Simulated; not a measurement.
# GeF− (quintet): one geometry, many settings

What do other methods and options give for GeF− (quintet) at this geometry, and how long do they take?

Method: the settings change from run to run; program: unnamed code, Gaussian basis.

19 further runs of the same task are left out: 4 for a known fault of the program, 4 that didn't finish, 11 set aside as unsound or not needed.

## Step 1: What is computed

The geometry is a PBE0/def2-TZVPD stationary point (not a proven minimum) of the parent state, kept for this charge and spin. No spin-orbit coupling is included. The filled d shell of Ge may be among the frozen orbitals whatever the setting's name suggests; the logs give the count.

2 atoms, charge -1, spin multiplicity 5.

Atoms are counted from 1 here; the program's logs count them from 0.

Bond lengths: Ge1–F2 1.863 Å.

Geometry (Å):

```
Ge    0.0000    0.0000    0.0000
F     0.0000    0.0000    1.8627
```

## Step 2: MP2 on UHF/def2-mTZVP

in.yaml reads:

```yaml
crystal:
  periodic: [false, false, false]
  atoms:
    - {symbol: Ge, position_ang: [0.000000, 0.000000, 0.000000]}
    - {symbol: F, position_ang: [0.000000, 0.000000, 1.862700]}
basis:
  gaussian: {orbitals: def2-mTZVP}
total_charge: -1
magnetization: {spin_polarized: true, initial_magnetization: 4}
correlation: {method: mp2, electrons: valence}
```

Command:

```console
dft run in.yaml --threads 1 --pin off --events-out ev --progress --plain --max-ram 2393MiB
```

The log of the run:

```text
Functional definition: HF
  name "HF"
  cite "Fock, Z. Phys. 61, 126 (1930) doi:10.1007/BF01340294"
  parent pbe
  exchange = exact_x
  correlation = 0
484 factors; integrals over basis functions are off by at most 9.2e-4 eV
mean field evaluation 1: about -59155.7139 eV, gradient 5.9e1 eV
mean field evaluation 2: about -59155.7153 eV, gradient 5.9e1 eV
mean field evaluation 4: about -59173.8155 eV, gradient 2.2e1 eV
mean field evaluation 8: about -59176.1823 eV, gradient 3.2e-1 eV
mean field evaluation 16: about -59155.7139 eV, gradient 5.9e1 eV
mean field evaluation 32: about -59173.8944 eV, gradient 2.7e-6 eV
mean field evaluation 64: about -59176.1836 eV, gradient 1.4e-6 eV
mean field -59176.18355769 eV, -2174.6846346874 hartree, gradient 1.4e-6 eV, S^2 6.009329; 5 other end points of the search recorded, 0 dependent functions left out
10 core orbitals not correlated: weight in the atoms' cores, before any rotation towards them, 1.000 or more for the frozen orbitals, at most 0.000 for the correlated occupied ones
reference -59176.18355769 eV, -2174.6846346874 hartree; 13, 9 occupied and 32, 36 virtual orbitals, 484 factors
second order -9.78268735 eV of doubles, -0.00000000 eV of singles
Total energy: -59185.96624504 eV, -2175.0441418165 hartree
```

Wall time 1.6 s (1 thread of Intel Xeon Platinum 8488C, shared host).

From the report: ⟨S²⟩ of the determinant 6.009 (pure quintet: 6.00).

## Step 3: BCCD(T) on UHF/cc-pVDZ

in.yaml reads:

```yaml
crystal:
  periodic: [false, false, false]
  atoms:
    - {symbol: Ge, position_ang: [0.000000, 0.000000, 0.000000]}
    - {symbol: F, position_ang: [0.000000, 0.000000, 1.862700]}
basis:
  gaussian: {orbitals: cc-pVDZ}
total_charge: -1
magnetization: {spin_polarized: true, initial_magnetization: 4}
correlation: {method: bccd_t, electrons: outside_noble_gas}
scf: {lower_state_search: full}
```

Same command.

The log of the run (excerpt; [...] marks lines left out):

```text
Functional definition: HF
  name "HF"
  cite "Fock, Z. Phys. 61, 126 (1930) doi:10.1007/BF01340294"
  parent pbe
[...]
460 factors; integrals over basis functions are off by at most 9.0e-4 eV
[...]
mean field -59174.01804471 eV, -2174.6050535533 hartree, gradient 7.1e-7 eV, S^2 6.010584; 8 other end points of the search recorded, 0 dependent functions left out
determinant -59174.01804471 eV, -2174.6050535533 hartree, with singles and doubles -59180.49630756 eV, -2174.8431253218 hartree
determinant -59172.10038394 eV, -2174.5345808198 hartree, with singles and doubles -59178.13917140 eV, -2174.7565021655 hartree
15 core orbitals not correlated: weight in the atoms' cores, before any rotation towards them, 0.966 or more for the frozen orbitals, at most 0.033 for the correlated occupied ones
reference -59174.01804471 eV, -2174.6050535533 hartree; 8, 4 occupied and 18, 22 virtual orbitals, 460 factors
second order -6.22096594 eV of doubles, -0.00000000 eV of singles
cycle   1  -6.45407233 eV  change    2.4e-2 eV  update   1.4e-2
[...]
cycle  10  -6.45670467 eV  change    1.4e-6 eV  update   3.7e-6
perturbative correction -0.13628422 eV, -0.0050083526 hartree
Total energy: -59180.61103360 eV, -2174.8473414260 hartree
```

Wall time 3.3 s (1 thread of Intel Xeon Platinum 8488C, shared host).

From the report: ⟨S²⟩ of the determinant 6.011 (pure quintet: 6.00); correlation -6.5930 eV; largest double amplitude 0.05.

## Step 4: CCSD on UHF/aug-cc-pVDZ

in.yaml reads:

```yaml
crystal:
  periodic: [false, false, false]
  atoms:
    - {symbol: Ge, position_ang: [0.000000, 0.000000, 0.000000]}
    - {symbol: F, position_ang: [0.000000, 0.000000, 1.862700]}
basis:
  gaussian: {orbitals: aug-cc-pVDZ, fitting: {mean_field: def2-universal-jkfit}, point_charges: [{charge: -1.00, position_ang: [4.504, 0.356, 0.798]}]}
total_charge: -1
magnetization: {spin_polarized: true, initial_magnetization: 4}
correlation: {method: ccsd, electrons: valence, diis_vectors: 2}
accuracy: high
scf: {omitted_lower_state_checks: [cluster_reference]}
```

Same command.

The log of the run (excerpt; [...] marks lines left out):

```text
Functional definition: HF
  name "HF"
  cite "Fock, Z. Phys. 61, 126 (1930) doi:10.1007/BF01340294"
  parent pbe
[...]
343 factors; integrals over basis functions are off by at most 2.2e-1 eV
[...]
mean field -59172.82115661 eV, -2174.5610687268 hartree, gradient 7.5e-8 eV, S^2 6.008987; 7 other end points of the search recorded, 0 dependent functions left out
10 core orbitals not correlated: weight in the atoms' cores, before any rotation towards them, 1.000 or more for the frozen orbitals, at most 0.000 for the correlated occupied ones
reference -59172.82115661 eV, -2174.5610687268 hartree; 13, 9 occupied and 36, 40 virtual orbitals, 343 factors
second order -7.41118088 eV of doubles, -0.00000000 eV of singles
cycle   1  -7.31132206 eV  change    1.0e-1 eV  update   9.8e-2
[...]
cycle  50  -7.65562163 eV  change   1.7e-10 eV  update   2.3e-9
Total energy: -59180.47677825 eV, -2174.8424076327 hartree
Checks for a lower state left out: cluster_reference
```

It took 7.5 s on 1 thread of Intel Xeon Platinum 8488C, shared host.

From the report: ⟨S²⟩ of the determinant 6.009 (pure quintet: 6.00); correlation -7.6556 eV; T1 0.032; largest double amplitude 0.03.

## Step 5: MP2 on ROHF/aug-cc-pVDZ

in.yaml reads:

```yaml
crystal:
  periodic: [false, false, false]
  atoms:
    - {symbol: Ge, position_ang: [0.000000, 0.000000, 0.000000]}
    - {symbol: F, position_ang: [0.000000, 0.000000, 1.862700]}
basis:
  gaussian: {orbitals: aug-cc-pVDZ, point_charges: [{charge: 1.00, position_ang: [4.546, 0.159, -0.600]}]}
total_charge: -1
magnetization: {spin_polarized: false, initial_magnetization: 4}
correlation: {method: mp2, electrons: outside_noble_gas}
output: {forces: true}
```

Same command.

The log of the run (excerpt; [...] marks lines left out):

```text
Functional definition: HF
  name "HF"
  cite "Fock, Z. Phys. 61, 126 (1930) doi:10.1007/BF01340294"
  parent pbe
[...]
619 factors; integrals over basis functions are off by at most 7.0e-4 eV
[...]
mean field -59179.11102118 eV, -2174.7922169861 hartree, gradient 4.0e-6 eV, S^2 6.000000; 5 other end points of the search recorded, 0 dependent functions left out
[...]
15 core orbitals not correlated: weight in the atoms' cores, before any rotation towards them, 0.983 or more for the frozen orbitals, at most 0.017 for the correlated occupied ones
reference -59179.11102118 eV, -2174.7922169861 hartree; 8, 4 occupied and 36, 40 virtual orbitals, 619 factors
second order -6.87697721 eV of doubles, -0.02059445 eV of singles
[...]
Total energy: -59186.00859284 eV, -2175.0456980693 hartree
Atom 0 at     0.000000     0.000000     0.000000 Å, force     1.202867     0.042071     1.325519 eV/Å
Atom 1 at     0.000000     0.000000     1.862700 Å, force     0.017293     0.000605    -1.493647 eV/Å
Dipole moment:    -1.942312    -0.067934     0.369167 e Å
```

Run time: 4.6 s. Hardware: 1 thread of Intel Xeon Platinum 8488C, shared host.

## Step 6: CCSD on ROHF/6-31G*

in.yaml reads:

```yaml
crystal:
  periodic: [false, false, false]
  atoms:
    - {symbol: Ge, position_ang: [0.000000, 0.000000, 0.000000]}
    - {symbol: F, position_ang: [0.000000, 0.000000, 1.862700]}
basis:
  gaussian: {orbitals: "6-31G*"}
total_charge: -1
magnetization: {spin_polarized: false, initial_magnetization: 4}
correlation: {method: ccsd, electrons: valence, diis_vectors: 1}
output: {forces: true}
```

The command is unchanged.

The log of the run (excerpt; [...] marks lines left out):

```text
Functional definition: HF
  name "HF"
  cite "Fock, Z. Phys. 61, 126 (1930) doi:10.1007/BF01340294"
  parent pbe
[...]
435 factors; integrals over basis functions are off by at most 5.4e-4 eV
[...]
mean field -59166.95417345 eV, -2174.3454610722 hartree, gradient 1.5e-6 eV, S^2 6.000000; 7 other end points of the search recorded, 0 dependent functions left out
[...]
determinant -59166.95417345 eV, -2174.3454610722 hartree, with singles and doubles -59177.42049161 eV, -2174.7300911705 hartree
determinant -59165.25570162 eV, -2174.2830433839 hartree, with singles and doubles -59175.21174124 eV, -2174.6489210913 hartree
determinant -59163.92775529 eV, -2174.2342422562 hartree, with singles and doubles -59174.34466182 eV, -2174.6170565105 hartree
10 core orbitals not correlated: weight in the atoms' cores, before any rotation towards them, 1.000 or more for the frozen orbitals, at most 0.000 for the correlated occupied ones
reference -59166.95417345 eV, -2174.3454610722 hartree; 13, 9 occupied and 27, 31 virtual orbitals, 435 factors
second order -10.58768099 eV of doubles, -0.08413697 eV of singles
cycle   1  -10.46813668 eV  change   -1.8e-3 eV  update   2.0e-3
[...]
cycle  20  -10.46920834 eV  change   -1.0e-6 eV  update   1.5e-6
[...]
Total energy: -59177.42338179 eV, -2174.7301973824 hartree
Atom 0 at     0.000000     0.000000     0.000000 Å, force    -0.000000     0.000000    -1.984849 eV/Å
Atom 1 at     0.000000     0.000000     1.862700 Å, force    -0.000000    -0.000000     1.984849 eV/Å
Dipole moment:     0.000000    -0.000000    -0.081135 e Å
```

It took 8 s on 1 thread of Intel Xeon Platinum 8488C, shared host.

From the report: correlation -10.4692 eV; T1 0.025; largest double amplitude 0.04.

## Step 7: BCCD(T) on UHF/6-31G

in.yaml reads:

```yaml
crystal:
  periodic: [false, false, false]
  atoms:
    - {symbol: Ge, position_ang: [0.000000, 0.000000, 0.000000]}
    - {symbol: F, position_ang: [0.000000, 0.000000, 1.862700]}
basis:
  gaussian: {orbitals: 6-31G}
total_charge: -1
magnetization: {spin_polarized: true, initial_magnetization: 4}
correlation: {method: bccd_t, electrons: outside_noble_gas}
```

Launched as before.

The log of the run (excerpt; [...] marks lines left out):

```text
Functional definition: HF
  name "HF"
  cite "Fock, Z. Phys. 61, 126 (1930) doi:10.1007/BF01340294"
  parent pbe
[...]
336 factors; integrals over basis functions are off by at most 5.9e-4 eV
[...]
mean field -59165.25541710 eV, -2174.2830329280 hartree, gradient 4.7e-6 eV, S^2 6.009914; 8 other end points of the search recorded, 0 dependent functions left out
determinant -59165.25541710 eV, -2174.2830329280 hartree, with singles and doubles -59169.23009119 eV, -2174.4290995067 hartree
determinant -59163.89067258 eV, -2174.2328794920 hartree, with singles and doubles -59166.96314590 eV, -2174.3457908037 hartree
determinant -59161.90186047 eV, -2174.1597919947 hartree, with singles and doubles -59165.97767146 eV, -2174.3095752859 hartree
15 core orbitals not correlated: weight in the atoms' cores, before any rotation towards them, 0.913 or more for the frozen orbitals, at most 0.085 for the correlated occupied ones
reference -59165.25541710 eV, -2174.2830329280 hartree; 8, 4 occupied and 15, 19 virtual orbitals, 336 factors
second order -3.85319738 eV of doubles, -0.00000000 eV of singles
cycle   1  -3.95453339 eV  change   -4.9e-2 eV  update   1.0e-2
[...]
cycle   8  -3.95770763 eV  change    1.6e-6 eV  update   1.3e-5
perturbative correction -0.06966019 eV, -0.0025599647 hartree
Total energy: -59169.28278492 eV, -2174.4310359655 hartree
```

It took 2.5 s on 1 thread of Intel Xeon Platinum 8488C, shared host.

From the report: ⟨S²⟩ of the determinant 6.010 (pure quintet: 6.00); correlation -4.0274 eV; largest double amplitude 0.04.

## Step 8: CCSD on ROHF/6-31G

in.yaml: that of step 7 with these lines changed.

```diff
@@ -8,3 +8,3 @@
 total_charge: -1
-magnetization: {spin_polarized: true, initial_magnetization: 4}
-correlation: {method: bccd_t, electrons: outside_noble_gas}
+magnetization: {spin_polarized: false, initial_magnetization: 4}
+correlation: {method: ccsd, electrons: outside_noble_gas}
```

Same command.

The log of the run (excerpt; [...] marks lines left out):

```text
Functional definition: HF
  name "HF"
  cite "Fock, Z. Phys. 61, 126 (1930) doi:10.1007/BF01340294"
  parent pbe
[...]
336 factors; integrals over basis functions are off by at most 5.9e-4 eV
[...]
mean field -59165.12987654 eV, -2174.2784193976 hartree, gradient 1.9e-6 eV, S^2 6.000000; 8 other end points of the search recorded, 0 dependent functions left out
[...]
determinant -59165.12987654 eV, -2174.2784193976 hartree, with singles and doubles -59169.21853077 eV, -2174.4286746692 hartree
determinant -59163.83577253 eV, -2174.2308619524 hartree, with singles and doubles -59166.95999165 eV, -2174.3456748873 hartree
determinant -59161.85366713 eV, -2174.1580209224 hartree, with singles and doubles -59165.95965237 eV, -2174.3089130966 hartree
15 core orbitals not correlated: weight in the atoms' cores, before any rotation towards them, 0.953 or more for the frozen orbitals, at most 0.046 for the correlated occupied ones
reference -59165.12987654 eV, -2174.2784193976 hartree; 8, 4 occupied and 15, 19 virtual orbitals, 336 factors
second order -3.97966460 eV of doubles, -0.06505451 eV of singles
cycle   1  -4.09020289 eV  change   -6.2e-2 eV  update   7.7e-3
[...]
cycle   8  -4.09454574 eV  change    4.7e-6 eV  update   1.1e-5
Total energy: -59169.22442229 eV, -2174.4288911782 hartree
```

Wall time 2.4 s (1 thread of Intel Xeon Platinum 8488C, shared host).

From the report: correlation -4.0945 eV; T1 0.022; largest double amplitude 0.05.

## Step 9: BCCD on UHF/def2-SVP

in.yaml reads:

```yaml
crystal:
  periodic: [false, false, false]
  atoms:
    - {symbol: Ge, position_ang: [0.000000, 0.000000, 0.000000]}
    - {symbol: F, position_ang: [0.000000, 0.000000, 1.862700]}
basis:
  gaussian: {orbitals: def2-SVP}
total_charge: -1
magnetization: {spin_polarized: true, initial_magnetization: 4}
hamiltonian: {pseudopotentials: {relativity: none}}
correlation: {method: bccd, electrons: valence, diis_vectors: 2}
output: {forces: true}
```

Same command.

The log of the run (excerpt; [...] marks lines left out):

```text
Functional definition: HF
  name "HF"
  cite "Fock, Z. Phys. 61, 126 (1930) doi:10.1007/BF01340294"
  parent pbe
[...]
444 factors; integrals over basis functions are off by at most 7.6e-4 eV
[...]
mean field -59165.33286689 eV, -2174.2858791553 hartree, gradient 2.2e-6 eV, S^2 6.009794; 5 other end points of the search recorded, 0 dependent functions left out
determinant -59165.33286689 eV, -2174.2858791553 hartree, with singles and doubles -59175.01813852 eV, -2174.6418063227 hartree
determinant -59163.21724912 eV, -2174.2081316362 hartree, with singles and doubles -59172.51658692 eV, -2174.5498759968 hartree
10 core orbitals not correlated: weight in the atoms' cores, before any rotation towards them, 1.000 or more for the frozen orbitals, at most 0.000 for the correlated occupied ones
reference -59165.33286689 eV, -2174.2858791553 hartree; 13, 9 occupied and 23, 27 virtual orbitals, 444 factors
second order -9.71511438 eV of doubles, -0.00000000 eV of singles
cycle   1  -9.64701335 eV  change    3.8e-2 eV  update   1.5e-2
[...]
cycle  16  -9.64581051 eV  change   -2.3e-7 eV  update   8.1e-7
[...]
Total energy: -59174.97867740 eV, -2174.6403561535 hartree
Atom 0 at     0.000000     0.000000     0.000000 Å, force     0.000000     0.000000    -2.585222 eV/Å
Atom 1 at     0.000000     0.000000     1.862700 Å, force     0.000000     0.000000     2.585222 eV/Å
Dipole moment:     0.000000     0.000000    -0.153995 e Å
```

Wall time 7.5 s (1 thread of Intel Xeon Platinum 8488C, shared host).

From the report: ⟨S²⟩ of the determinant 6.010 (pure quintet: 6.00); correlation -9.6458 eV; largest double amplitude 0.05.

## Step 10: CCSD on ROHF/aug-cc-pVDZ

in.yaml reads:

```yaml
crystal:
  periodic: [false, false, false]
  atoms:
    - {symbol: Ge, position_ang: [0.000000, 0.000000, 0.000000]}
    - {symbol: F, position_ang: [0.000000, 0.000000, 1.862700]}
basis:
  gaussian: {orbitals: aug-cc-pVDZ}
total_charge: -1
magnetization: {spin_polarized: false, initial_magnetization: 4}
correlation: {method: ccsd, electrons: valence}
scf: {lower_state_search: full}
```

The command is unchanged.

The log of the run (excerpt; [...] marks lines left out):

```text
Functional definition: HF
  name "HF"
  cite "Fock, Z. Phys. 61, 126 (1930) doi:10.1007/BF01340294"
  parent pbe
[...]
619 factors; integrals over basis functions are off by at most 7.0e-4 eV
[...]
mean field -59175.36108413 eV, -2174.6544093413 hartree, gradient 1.3e-6 eV, S^2 6.000000; 21 other end points of the search recorded, 0 dependent functions left out
[...]
determinant -59175.36108413 eV, -2174.6544093413 hartree, with singles and doubles -59183.17556220 eV, -2174.9415861136 hartree
determinant -59174.37957372 eV, -2174.6183394990 hartree, with singles and doubles -59182.09596651 eV, -2174.9019117039 hartree
determinant -59174.20492533 eV, -2174.6119212892 hartree, with singles and doubles -59181.75026334 eV, -2174.8892073467 hartree
determinant -59173.27676268 eV, -2174.5778119408 hartree, with singles and doubles -59180.57894737 eV, -2174.8461622787 hartree
determinant -59172.97714692 eV, -2174.5668012649 hartree, with singles and doubles -59180.81640471 eV, -2174.8548886750 hartree
determinant -59172.11692717 eV, -2174.5351887719 hartree, with singles and doubles -59179.33384479 eV, -2174.8004056027 hartree
determinant -59172.00144002 eV, -2174.5309446974 hartree, with singles and doubles -59179.03890667 eV, -2174.7895668267 hartree
determinant -59171.97029119 eV, -2174.5297999991 hartree, with singles and doubles -59179.00428420 eV, -2174.7882944746 hartree
10 core orbitals not correlated: weight in the atoms' cores, before any rotation towards them, 1.000 or more for the frozen orbitals, at most 0.000 for the correlated occupied ones
reference -59175.36108413 eV, -2174.6544093413 hartree; 13, 9 occupied and 36, 40 virtual orbitals, 619 factors
second order -7.55135449 eV of doubles, -0.05416547 eV of singles
cycle   1  -7.81960182 eV  change   -5.1e-3 eV  update   5.0e-3
[...]
cycle  10  -7.82158486 eV  change   -4.5e-6 eV  update   7.0e-6
Total energy: -59183.18266898 eV, -2174.9418472831 hartree
```

It took 21 s on 1 thread of Intel Xeon Platinum 8488C, shared host.

From the report: correlation -7.8216 eV; T1 0.030; largest double amplitude 0.04.

## Step 11: The runs in one table

```
                                          level         correlated  functions  energy (eV)   time
                          MP2 on UHF/def2-mTZVP            valence         55  -59185.9662  1.6 s
                         BCCD(T) on UHF/cc-pVDZ  outside noble gas         41  -59180.6110  3.3 s
CCSD on UHF/aug-cc-pVDZ (beside a point charge)            valence         59  -59180.4768  7.5 s
MP2 on ROHF/aug-cc-pVDZ (beside a point charge)  outside noble gas         59  -59186.0086  4.6 s
                            CCSD on ROHF/6-31G*            valence         50  -59177.4234    8 s
                           BCCD(T) on UHF/6-31G  outside noble gas         38  -59169.2828  2.5 s
                             CCSD on ROHF/6-31G  outside noble gas         38  -59169.2244  2.4 s
                           BCCD on UHF/def2-SVP            valence         46  -59174.9787  7.5 s
                       CCSD on ROHF/aug-cc-pVDZ            valence         59  -59183.1827   21 s
```

## Step 12: Summary of results

| quantity | value |
| --- | --- |
| runs | 9 |
| quickest | MP2 on UHF/def2-mTZVP, 1.6 s |
| slowest | CCSD on ROHF/aug-cc-pVDZ, 21 s |

**Reading.** Total energies in different bases, with other cores or another treatment of relativity can't be set against each other. CCSD on ROHF/aug-cc-pVDZ took 13 times as long as MP2 on UHF/def2-mTZVP; the jobs differ in more than the method.
